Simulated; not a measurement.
# Li3MnH: one candidate of a structure search, part 2 of 3

Aim: relax a trial structure of Li3MnH and see where it ends.

DFT PBE, scalar-relativistic, plane waves, PAW.

### 3 Full relaxation

Input file input.yaml:

```yaml
crystal:
  lattice:
    - [3.9162261, 0.0, 0.0]
    - [0.0, 3.9162261, 0.0]
    - [0.0, 0.0, 3.9162261]
  atoms:
    - { symbol: Li, position: [0.0, 0.5, 0.5] }
    - { symbol: Li, position: [0.5, 0.0, 0.5] }
    - { symbol: Li, position: [0.5, 0.5, 0.0] }
    - { symbol: Mn, position: [0.0, 0.0, 0.0], spin: 4.34 }
    - { symbol: H, position: [0.5, 0.5, 0.5] }
basis:
  ecutwfc: 420
kpoints:
  mp_grid: { grid: [10, 10, 10] }
hamiltonian:
  xc: pbe
scf:
  occupations: { method: gaussian, width: 0.1 }
output:
  forces: true
  stress: true
  eigenvalues: true
  populations: true
  write_density: true
  write_potential: true
  elf: true
  volumetric_format: npy
magnetization:
  spin_polarized: true
relax:
  adjacent_minimum: "off"
  f_tol: 0.01
  max_steps: 80
  cell: { stress_tol: 0.05 }
```

On the command line:

```sh
$ dft run input.yaml --threads 1 --pin off --max-ram 2048MiB --backend cpu --events-out ev --progress --plain --runs-dir out
```

The log of the run:

```text
Warning: RAYON_NUM_THREADS=1 ignored (pool sized by the plan → 1); use --threads N
Engine: dft, x86_64-unknown-linux-gnu
Pseudopotentials: kind: paw
Pseudopotential: Li, paw, valence charge 3, recommended cutoff 420 eV (normal), Li.paw
Pseudopotential: Mn, paw, valence charge 15, recommended cutoff 420 eV (normal), Mn.paw
Pseudopotential: H, paw, valence charge 1, recommended cutoff 420 eV (normal), H.paw
Functional definition: PBE
  parameter kappa = 0.804
  parameter beta = 0.06672455060314922
  exchange = pbe_x(kappa = kappa, mu = beta*pi^2/3)
  correlation = pbe_c(beta = beta)
Crystal: 5 atoms, lattice volume = 60.062 Å³
Basis set: ecut = 420 eV, 1189 PW (Γ), exchange–correlation on 54×54×54 points (8 copies of the dense FFT grid, shifted against one another)
Bands: 20, of which v1, the nominal top of the filled ones, is band 13 counted from 1 (12 counted from 0)
Symmetry: 48 space group operations
Space group: Pm-3m (ITA 221), of the structure as read, at distance tolerance 3.9e-5 Å
Magnetic group: BNS 221.92 (UNI 1594), of the structure as read, at distance tolerance 3.9e-5 Å
k-points: 56 of 1000
Non-local potential: Li, projectors of the file, l = 0: 3, l = 1: 2, l = 2: 1
Non-local potential: Mn, projectors of the file, l = 0: 3, l = 1: 2, l = 2: 3, l = 3: 1
Non-local potential: H, projectors of the file, l = 0: 2, l = 1: 1
PAW form: soft (Blöchl's): semilocal exchange-correlation on the pseudo side does not see the compensation charge
PAW one-centre angular grid: Li, 110 points (default); XC on 64 Gauss nodes
PAW one-centre angular grid: Mn, 590 points (default); XC on 64 Gauss nodes
PAW one-centre angular grid: H, 110 points (default); XC on 64 Gauss nodes
Initial density: superposition of atomic densities (chi_scale 0.1, normalization cell, long waves kept (reshape's long-wave potential 0.03 eV rms))
Starting moments: Σ|m| = 4.34 μB on 1 of 5 sites
Initial wavefunctions: pseudopotential atomic-orbital guess
Functional: x = pbe(κ = 0.804, μ = 0.2195149727645171), c = pbe(β = 0.06672455060314922)
iter 1 solved again at ethr=2.42e-3 eV; its pass at ethr=3.10e-3 eV (dr2=6.06e-1 eV) is discarded
SCF iter   1: F=—  HF=-4527.647052 eV  |F-HF|=—  |Δ(HF+E_count)|=         —  Δρ=1.69e-2 (↑1.69e-2 ↓1.59e-2)  dr2=6.05e-1  dr2_m=2.42e-2  M=4.257 μB ∫|m|=4.441 μB  β_m=0.30  ethr=2.42e-3  ⟨swp⟩=1.0  Hψ=12005  notcnv=0
Mixer restart at iter 1: flushing history
preconditioner: auto → Kerker (q_TF=auto, 2.357 Å⁻¹)  [metal: Δε(μ)=0.019 eV  Ē_g=6.515 eV  σ=0.100 eV  W_gap=0.11  n_scr=18 (ndim 8)  ℏωp=15.9 eV  f_vac=0.000  D(μ)=3.52/eV (n_scr^D=32)]
spin=Collinear: Kerker preconditioning applied to the charge; magnetization (m = ρ↑ − ρ↓) channel mixes plain (no charge-response kernel on spin).
SCF iter   2: F=—  HF=-4527.574939 eV  |F-HF|=—  |Δ(HF+E_count)|=   7.21e-2  Δρ=1.23e-2 (↑1.23e-2 ↓1.19e-2)  dr2=3.35e-1  dr2_m=1.17e-2  M=4.204 μB ∫|m|=4.436 μB  β_m=0.65  ethr=2.42e-3  ⟨swp⟩=1.5  Hψ=2681  notcnv=0
SCF iter   3: F=—  HF=-4527.618286 eV  |F-HF|=—  |Δ(HF+E_count)|=   4.33e-2  Δρ=6.43e-3 (↑5.34e-3 ↓6.43e-3)  dr2=1.11e-2  dr2_m=1.58e-2  M=3.952 μB ∫|m|=4.400 μB  β_m=0.82  ethr=1.34e-3  ⟨swp⟩=2.1  Hψ=4176  notcnv=0  defer=159
SCF iter   4: F=—  HF=-4527.642204 eV  |F-HF|=—  |Δ(HF+E_count)|=         —  Δρ=8.05e-3 (↑2.09e-3 ↓8.05e-3)  dr2=4.66e-2  dr2_m=8.47e-3  M=3.760 μB ∫|m|=4.349 μB  β_m=0.82  ethr=4.43e-5  ⟨swp⟩=2.0  Hψ=4372  notcnv=0  defer=200
Mixer restart at iter 4: flushing history
SCF iter   5: F=—  HF=-4527.660533 eV  |F-HF|=—  |Δ(HF+E_count)|=   1.83e-2  Δρ=7.52e-3 (↑7.52e-3 ↓1.77e-3)  dr2=1.75e-2  dr2_m=8.43e-3  M=3.686 μB ∫|m|=4.337 μB  β_m=0.75  ethr=4.43e-5  ⟨swp⟩=2.1  Hψ=4286  notcnv=0  defer=202
SCF iter   6: F=—  HF=-4527.651219 eV  |F-HF|=—  |Δ(HF+E_count)|=   9.31e-3  Δρ=3.04e-3 (↑1.07e-3 ↓3.04e-3)  dr2=1.02e-2  dr2_m=1.02e-3  M=3.652 μB ∫|m|=4.341 μB  β_m=0.79  ethr=4.43e-5  ⟨swp⟩=2.0  Hψ=4849  notcnv=0  defer=228
SCF iter   7: F=—  HF=-4527.651693 eV  |F-HF|=—  |Δ(HF+E_count)|=   4.74e-4  Δρ=1.01e-3 (↑5.14e-4 ↓1.01e-3)  dr2=1.50e-3  dr2_m=9.55e-5  M=3.618 μB ∫|m|=4.347 μB  β_m=0.90  ethr=4.07e-5  ⟨swp⟩=1.9  Hψ=2742  notcnv=0  defer=228
SCF iter   8: F=—  HF=-4527.651630 eV  |F-HF|=—  |Δ(HF+E_count)|=   6.32e-5  Δρ=1.69e-4 (↑1.24e-4 ↓1.69e-4)  dr2=5.78e-5  dr2_m=4.58e-6  M=3.607 μB ∫|m|=4.354 μB  β_m=0.95  ethr=5.99e-6  ⟨swp⟩=2.0  Hψ=2678  notcnv=0  defer=230
SCF iter   9: F=—  HF=-4527.651641 eV  |F-HF|=—  |Δ(HF+E_count)|=   1.13e-5  Δρ=1.68e-4 (↑7.96e-5 ↓1.68e-4)  dr2=3.62e-5  dr2_m=2.55e-6  M=3.602 μB ∫|m|=4.356 μB  β_m=0.97  ethr=2.31e-7  ⟨swp⟩=1.7  Hψ=2479  notcnv=0  defer=230
SCF iter  10: F=—  HF=-4527.651645 eV  |F-HF|=—  |Δ(HF+E_count)|=   3.63e-6  Δρ=2.10e-5 (↑2.10e-5 ↓9.92e-6)  dr2=5.55e-7  dr2_m=2.26e-8  M=3.599 μB ∫|m|=4.357 μB  β_m=0.98  ethr=1.45e-7  ⟨swp⟩=2.0  Hψ=2745  notcnv=0  defer=230
SCF iter  11: F=—  HF=-4527.651645 eV  |F-HF|=—  |Δ(HF+E_count)|=   6.89e-8  Δρ=1.15e-5 (↑3.63e-6 ↓1.15e-5)  dr2=1.36e-7  dr2_m=1.13e-8  M=3.599 μB ∫|m|=4.357 μB  β_m=0.99  ethr=2.22e-9  ⟨swp⟩=2.1  Hψ=2844  notcnv=0  defer=230
SCF iter  12: F=—  HF=-4527.651645 eV  |F-HF|=—  |Δ(HF+E_count)|=   2.24e-8  Δρ=4.50e-6 (↑1.95e-6 ↓4.50e-6)  dr2=2.57e-8  dr2_m=1.17e-9  M=3.599 μB ∫|m|=4.357 μB  β_m=1.00  ethr=5.43e-10  ⟨swp⟩=1.7  Hψ=2546  notcnv=0  defer=230
SCF iter  13: F=-4527.651645 eV  HF=-4527.651645 eV  |F-HF|=8.57e-10  |Δ(HF+E_count)|=  6.66e-10  Δρ=8.31e-7 (↑3.52e-7 ↓8.31e-7)  dr2=9.72e-10  dr2_m=3.71e-11  M=3.599 μB ∫|m|=4.357 μB  ethr=1.03e-10  ⟨swp⟩=8.1  Hψ=11868  notcnv=0
SCF 1 converged in 13 iterations: F = -4527.651645 eV  dr2 = 9.72e-10
relax step   1: F+E_penalty+E_count = -4527.65164494 eV  Δ(F+E_penalty+E_count) = +0.000e0 eV  max|allowed force component| = 4.253e-30 eV/Å  Δτ_max = 0.0000 Å  P = +3.270 GPa  Ω = 60.062 Å³  (13 SCF iters, dr2 threshold 1.00e-7 eV, accepted)
[... 17 lines left out ...]
relax step   2: F+E_penalty+E_count = -4527.70908305 eV  Δ(F+E_penalty+E_count) = -5.744e-2 eV  max|allowed force component| = 6.640e-30 eV/Å  Δτ_max = 0.0000 Å  P = +0.690 GPa  Ω = 65.040 Å³  energy of the carried Pulay correction = -1.440e-3 eV  (9 SCF iters, dr2 threshold 5.00e-7 eV, accepted)
[... 14 lines left out ...]
relax step   3: F+E_penalty+E_count = -4527.71221554 eV  Δ(F+E_penalty+E_count) = -3.132e-3 eV  max|allowed force component| = 1.848e-30 eV/Å  Δτ_max = 0.0000 Å  P = +0.089 GPa  Ω = 66.513 Å³  energy of the carried Pulay correction = -1.844e-3 eV  (9 SCF iters, dr2 threshold 5.00e-7 eV, accepted)
[... 12 lines left out ...]
relax step   4: F+E_penalty+E_count = -4527.71221887 eV  Δ(F+E_penalty+E_count) = -3.335e-6 eV  max|allowed force component| = 1.538e-30 eV/Å  Δτ_max = 0.0000 Å  P = +0.002 GPa  Ω = 66.737 Å³  energy of the carried Pulay correction = -1.905e-3 eV  (8 SCF iters, dr2 threshold 2.00e-8 eV, accepted)
[... 14 lines left out ...]
relax step   5: F+E_penalty+E_count = -4527.71442779 eV  Δ(F+E_penalty+E_count) = -2.209e-3 eV  max|allowed force component| = 1.928e-30 eV/Å  Δτ_max = 0.0000 Å  P = +0.022 GPa  Ω = 66.737 Å³  stress off target by 2.22e-2 GPa  SCF on the basis re-selected at this cell (its energy is not comparable with the rows above)  (9 SCF iters)
basis re-selected at this cell: Δ(F+E_penalty+E_count) = -2.209e-3 eV, ΔP = +0.020 GPa vs the last step (what re-selecting the basis moved, of the pressure what is left beyond the Pulay correction that the steps carried, after the strain that the cell walked since its last selection, with what the two solves' SCF thresholds leave and, on support functions, any second-order correction that the steps lacked; it is no measure of the basis error at this ecutwfc). The dense FFT grid was sized anew with the basis: this SCF ran on 30×30×30 points, the steps before it on 27×27×27, so part of this shift can come from that change (see relax.cell in the input reference). This SCF's stress stands 2.22e-2 GPa from its target on what of the cell is left free (relax.cell.stress_tol is 5.00e-2 GPa) and its largest allowed force component is 1.93e-30 eV/Å (relax.f_tol is 1.00e-2 eV/Å): within both
SCF converged after 9 iterations
Magnetization: 3.8362 μB (14.4181 up, 10.5819 down)
Absolute magnetization: 4.4997 μB (∫|ρ↑−ρ↓|, with the PAW one-centre terms)
Spin contamination: 0.3901 ħ² per cell (⟨S²⟩ above its minimum at these occupations)
Per-site moments (μB) at R_I (Å): [(-0.01842412447951225, 0.8365987985382967), (-0.01842412447951184, 0.8365987985382967), (-0.0184241244795122, 0.8365987985382967), (4.010254377126022, 1.1831293671578957), (0.024357715761164116, 0.8365987985382967)]
Free energy (F): -4527.714428 eV
Harris-Foulkes:  -4527.714428 eV  (|F-HF|=0.00e0)
Internal energy: -4527.696567 eV  (E = F + TS)
E sigma→0 (E₀):  -4527.705497 eV
Entropy (-TS):   -0.017861 eV (-3.572 meV/atom)
Fermi energy:    4.491244 eV
--- Per-component energies (eV) ---
  E_band       = -636.037697
  E_kinetic    = 378.010762
  E_local      = -3139.632150  (includes V_loc(G=0)·N_el)
  E_nonlocal   = 153.332835
  E_hartree    = 1256.154411
  E_xc         = -151.107507
  E_vxc        = -193.516317  (∫ρ·V_xc dr)
  E_paw        = -1369.517554  (= ΣΔE_a)
  E_vpaw       = -346.540871  (= ΣTr[D̂ρ^β])
  E_aug_tail   = -0.001099  (compensation charges beyond the density's cutoff)
  E_ewald      = -1654.936264
  E_smearing   = -0.017861  (= −TS)
  E_closure    = -0.000000  (closes the sum)
  Σ components = -4527.714428   (vs F -4527.714428, Δ=0.00e0)
--- Forces (eV/Å), atoms counted from 1 ---
  atom   1  Li     0.00000000     0.00000000    -0.00000000
  atom   2  Li    -0.00000000     0.00000000     0.00000000
  atom   3  Li    -0.00000000    -0.00000000     0.00000000
  atom   4  Mn    -0.00000000     0.00000000    -0.00000000
  atom   5  H     -0.00000000     0.00000000     0.00000000
  max |Σ_I F_I| component: 3.51e-30 eV/Å
--- Stress (GPa, compression-positive) ---
        0.022248       0.000000       0.000000
        0.000000       0.022248       0.000000
        0.000000       0.000000       0.022248
  P = ⅓ Tr σ = 0.0222 GPa (0.222 kbar)
--- Band table (eV; the first three rows and the last of 112) ---
  k-point 0 ↑: bands = ["-76.8061", "-45.5560", "-45.5560", "-45.5560", "-41.2608", "-41.2215", "-41.2215", "-1.3856", "1.8586", "1.8586", "1.9712", "1.9712", "1.9712", "3.6375", "6.0225", "6.0225", "6.0225", "11.2933", "11.2933", "14.0760"]
  k-point 1 ↑: bands = ["-76.8061", "-45.5561", "-45.5559", "-45.5559", "-41.2599", "-41.2223", "-41.2215", "-1.3235", "1.8557", "1.8706", "1.9478", "1.9478", "1.9726", "3.3562", "6.1406", "6.1406", "6.1514", "11.2309", "11.5127", "13.4584"]
  k-point 2 ↑: bands = ["-76.8061", "-45.5563", "-45.5559", "-45.5559", "-41.2574", "-41.2247", "-41.2214", "-1.1405", "1.8479", "1.8517", "1.8893", "1.8893", "1.9764", "2.8026", "6.3055", "6.4841", "6.4841", "11.0836", "12.1560", "12.1667"]
  k-point 55 ↓: bands = ["-72.5705", "-41.3955", "-41.3955", "-41.3955", "-41.2694", "-41.2694", "-41.2694", "0.1240", "4.2909", "4.2909", "4.2909", "4.7809", "4.7809", "4.7809", "5.7176", "5.7176", "6.3835", "9.5845", "9.5845", "9.5845"]
--- Relaxed structure (4 steps of the walk, 4 accepted, 1 SCFs on fresh bases) ---
  F+E_penalty+E_count = -4527.71442779 eV   max|allowed force component| = 1.928e-30 eV/Å   (the final SCF, on the basis selected at the relaxed cell)
  cell:  # Å, volume = 66.7375 Å³
    - [4.05623659897356, -1.4444474582904269e-34, -6.419766481290786e-35]
    - [-8.024708101613482e-35, 4.05623659897356, 3.209883240645393e-35]
    - [-6.419766481290786e-35, 3.209883240645393e-35, 4.05623659897356]
  atoms:
    - { symbol: Li, position: [-3.2785474164223764e-36, 0.5, 0.5] }
    - { symbol: Li, position: [0.5, -2.254001348867021e-36, 0.5] }
    - { symbol: Li, position: [0.5, 0.5, 8.60618696829799e-36] }
    - { symbol: Mn, position: [7.868513799609198e-35, -7.376731687144164e-36, 4.098184270361174e-37] }
    - { symbol: H, position: [0.5, 0.5, 0.5] }
--- Löwdin populations: 5 sites ---
  site symbol       q [e]    m [muB]
     0     Li      2.7164    -0.0966
     1     Li      2.7164    -0.0966
     2     Li      2.7164    -0.0966
     3     Mn     14.7349     4.3234
     4      H      1.4708     0.0298
  spilling = 0.025798 (of n_electrons = 25.000000)
```

Run time: 66 s. Hardware: 1 thread of Intel Xeon Platinum 8488C (Sapphire Rapids), shared host; peak memory 0.49 GiB.

Relaxation path:

```csv
step,energy from step 1 (eV/cell),largest force component (eV/Å),pressure (GPa),volume (Å³)
1,0.0000,0.0000,3.27,60.06
2,-0.0574,0.0000,0.69,65.04
3,-0.0606,0.0000,0.09,66.51
4,-0.0606,0.0000,0.00,66.74
5,-0.0628,0.0000,0.02,66.74
```

Step 1 is the start. Step 5 repeats the geometry before it on a plane-wave basis chosen anew for that cell, so its energy need not be comparable with the rows above.

|  | before | after | change |
| --- | --- | --- | --- |
| a (Å) | 3.916 | 4.056 | +3.6 % |
| b (Å) | 3.916 | 4.056 | +3.6 % |
| c (Å) | 3.916 | 4.056 | +3.6 % |
| volume (Å³/atom) | 12.01 | 13.35 | +11.1 % |
| shortest distance (Å) | 1.958 | 2.028 | +3.6 % |
| space group (0.01 Å) | Pm-3m | Pm-3m | same |

The run keeps the 48 symmetry operations of the start, so it could not have lowered the symmetry.

By site:

| atom | moment in the atom's sphere (μB) | Löwdin electrons |
| --- | --- | --- |
| Li1 | -0.02 | 2.72 |
| Li2 | -0.02 | 2.72 |
| Li3 | -0.02 | 2.72 |
| Mn4 | 4.01 | 14.73 |
| H5 | 0.02 | 1.47 |

The Löwdin counts miss 0.64 of the 25 electrons, which the atomic orbitals do not span, so they are no charges.

Density in a lattice plane of the grid's cell (edges 4.06 and 4.06 Å, at 0.500 of the third edge), which holds Li and H.

Ten even steps from ' ' (0.07 e/Å³) to '@' (8.19 e/Å³):
```
                    --++##++--                  
                      ..::..                    
                                                
                                                
                                                
                                                
                                                
::::                                          ::
##++::                ......                ::++
@@##--..              ......              ..--##
##++::                ......                ::++
::::                                          ::
                                                
                                                
                                                
                                                
                                                
                      ..::..                    
                    --++##++--                  
                  ..==%%@@%%==..                
```
Columns run along the first of these edges and rows up along the second, over one cell in 24 and 20 even steps from the bottom left corner. Atoms in the plane (fractional): Li at (1.00, 0.50), Li at (0.50, 0.00), H at (0.50, 0.50).

ELF in the same plane.

Ten even steps from ' ' (0.01) to '@' (1.00):
```
######**++--..    --%%@@@@@@%%--    ..--++**####
####****++--..      --**##**--      ..--++****##
****++++==--::          ..          ::--==++++**
========--::::....              ....::::--======
......::::::::::::--------------::::::::::::....
        ....::--++**##%%%%%%##**++--::....      
::..      ..::++##%%@@@@@@@@@@%%##++::..      ..
##**--..    --**%%@@@@@@@@@@@@@@%%**--    ..--**
@@@@##--    --##@@@@@@@@@@@@@@@@@@##--    --##@@
@@@@%%--    --##@@@@@@@@@@@@@@@@@@##--    --%%@@
@@@@##--    --##@@@@@@@@@@@@@@@@@@##--    --##@@
##**--..    --**%%@@@@@@@@@@@@@@%%**--    ..--**
::..      ..::++##%%@@@@@@@@@@%%##++::..      ..
        ....::--++**##%%%%%%##**++--::....      
......::::::::::::--------------::::::::::::....
========--::::....              ....::::--======
****++++==--::          ..          ::--==++++**
####****++--..      --**##**--      ..--++****##
######**++--..    --%%@@@@@@%%--    ..--++**####
######**++--..    ==%%@@@@@@%%==    ..--++**####
```
Columns run along the first of these edges and rows up along the second, over one cell in 24 and 20 even steps from the bottom left corner. Atoms in the plane (fractional): Li at (1.00, 0.50), Li at (0.50, 0.00), H at (0.50, 0.50).

Both are smooth fields of the valence electrons: close to the nuclei they are not physical.

Spin density (up less down) in a lattice plane of the grid's cell (edges 4.06 and 4.06 Å, at 0.500 of the third edge), which holds Li and H.

Ten even steps from ' ' (-0.02 e/Å³) to '@' (0.05 e/Å³):
```
          ........::::::::::::::........        
          ......::::::::::::::::::......        
        ........::::::::::::::::::........      
    ............::::::::::::::::::............  
..............::::::::::::::::::::::............
..........::::::::::----------::::::::::........
::::::::::::::::::------==------::::::::::::::::
::::::::::::::::----==++++++==----::::::::::::::
..::::::::::::----==++##%%##++==----::::::::::::
..::::::::::::----==**%%@@%%**==----::::::::::::
..::::::::::::----==++##%%##++==----::::::::::::
::::::::::::::::----==++++++==----::::::::::::::
::::::::::::::::::------==------::::::::::::::::
..........::::::::::----------::::::::::........
..............::::::::::::::::::::::............
    ............::::::::::::::::::............  
        ........::::::::::::::::::........      
          ......::::::::::::::::::......        
          ........::::::::::::::........        
            ......::::......::::......          
```
Columns run along the first of these edges and rows up along the second, over one cell in 24 and 20 even steps from the bottom left corner. Atoms in the plane (fractional): Li at (1.00, 0.50), Li at (0.50, 0.00), H at (0.50, 0.50).

The highest ELF values outside the cores: 1.00 at H; 0.78 between the atoms, 1.9 Å from Mn.

### 4 A further run, with the input changed

Input file input.yaml:

```yaml
crystal:
  lattice:
    - [4.056236599, 0.0, 0.0]
    - [0.0, 4.056236599, 0.0]
    - [0.0, 0.0, 4.056236599]
  atoms:
    - { symbol: Li, position: [0.0, 0.5, 0.5], spin: 2.0 }
    - { symbol: Li, position: [0.5, 0.0, 0.5] }
    - { symbol: Li, position: [0.5, 0.5, 0.0] }
    - { symbol: Mn, position: [0.0, 0.0, 0.0], spin: 4.34 }
    - { symbol: H, position: [0.5, 0.5, 0.5] }
basis:
  ecutwfc: 420
kpoints:
  mp_grid: { grid: [10, 10, 10] }
hamiltonian:
  xc: pbe
scf:
  occupations: { method: gaussian, width: 0.1 }
  max_iter: 75
output:
  forces: true
  eigenvalues: true
  stress: true
```

On the command line:

```sh
$ dft run input.yaml --threads 1 --pin off --max-ram 2048MiB --backend cpu --events-out ev --progress --plain --runs-dir out
```

The log of the run:

```text
Error: inconsistent input (magnetization.spin_polarized): false but per-atom `spin:`, `per_species`, `initial_magnetization`, `magnetic_field`, or `spin_locking` is set
```

Wall time 0.05 s (1 thread of Intel Xeon Platinum 8488C (Sapphire Rapids), shared host); peak memory 0.041 GiB.

### 5 What went wrong

The run ended at the input check. It says: «inconsistent input (magnetization.spin_polarized): false but per-atom `spin:`, `per_species`, `initial_magnetization`, `magnetic_field`, or `spin_locking` is set»

The suspect setting: magnetization.spin_polarized is missing. Moments need two spin channels, and the input asks for one.

The cure: make the spin settings agree.

[end of part 2 of 3]
